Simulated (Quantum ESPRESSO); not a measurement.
The system is Ge2W.

```xyz
3
Lattice="-1.6600 1.6600 4.0960 1.6600 -1.6600 4.0960 1.6600 1.6600 -4.0960" Properties=species:S:1:pos:R:3 pbc="T T T"
W     0.0000    0.0000    0.0000
Ge    0.0000    0.0000    5.4616
Ge    0.0000    0.0000    2.7304
```

```yaml
Program: Quantum ESPRESSO 7.5
Task: single point
Functional: PBE
Potentials_or_basis: SSSP 1.3 efficiency PBE
Cutoff: 748 eV
Density_cutoff: 5987 eV
k_mesh: 11 × 11 × 11
Occupations: fermi-dirac, width 0.05 eV
Spin: no spin polarisation
```

On this cell: pressure 4.2 GPa; largest force 0.579 eV/Å; band gap on the k mesh none (metal or under the smearing width).

The same run follows on a disturbed copy (atoms moved at random, drawn with an rms of 0.05 Å):

```
W Ge
1.0
    -1.66000    1.66000    4.09600
     1.66000   -1.66000    4.09600
     1.66000    1.66000   -4.09600
W Ge
1 2
Direct
  0.00978 0.00137 0.01706
  0.66588 0.65962 0.99815
  0.32827 0.33224 0.00372
```

Question: What changes?

Answer: The energy (extrapolated to zero smearing) moves by +6.4 meV/atom; pressure 4.2 GPa; largest force 0.790 eV/Å; band gap on the k mesh none (metal or under the smearing width).

Forces in eV/Å, atoms in the order of the input:
```
W   -0.116 -0.293 -0.092
Ge   0.206  0.109 -0.670
Ge  -0.091  0.184  0.762
```

Stress tensor (GPa, compression positive):
```
 4.12  0.07 -0.05
 0.07  4.07  0.06
-0.05  0.06  4.54
```

Caveats: the cell's inner coordinates are idealised or old, which leaves forces on the atoms.

Time and hardware: of two timed runs behind this (PBE single point; inputs of 3 atoms), the shorter took 1.8 min of wall time and the longer 8.6 min, on 2 MPI ranks of Arm Neoverse V2. Launch command of the longer: `OMP_NUM_THREADS=1 mpirun -n 2 pw.x -nk 2 -in pw.in > pw.out`. The hosts were shared with other jobs.
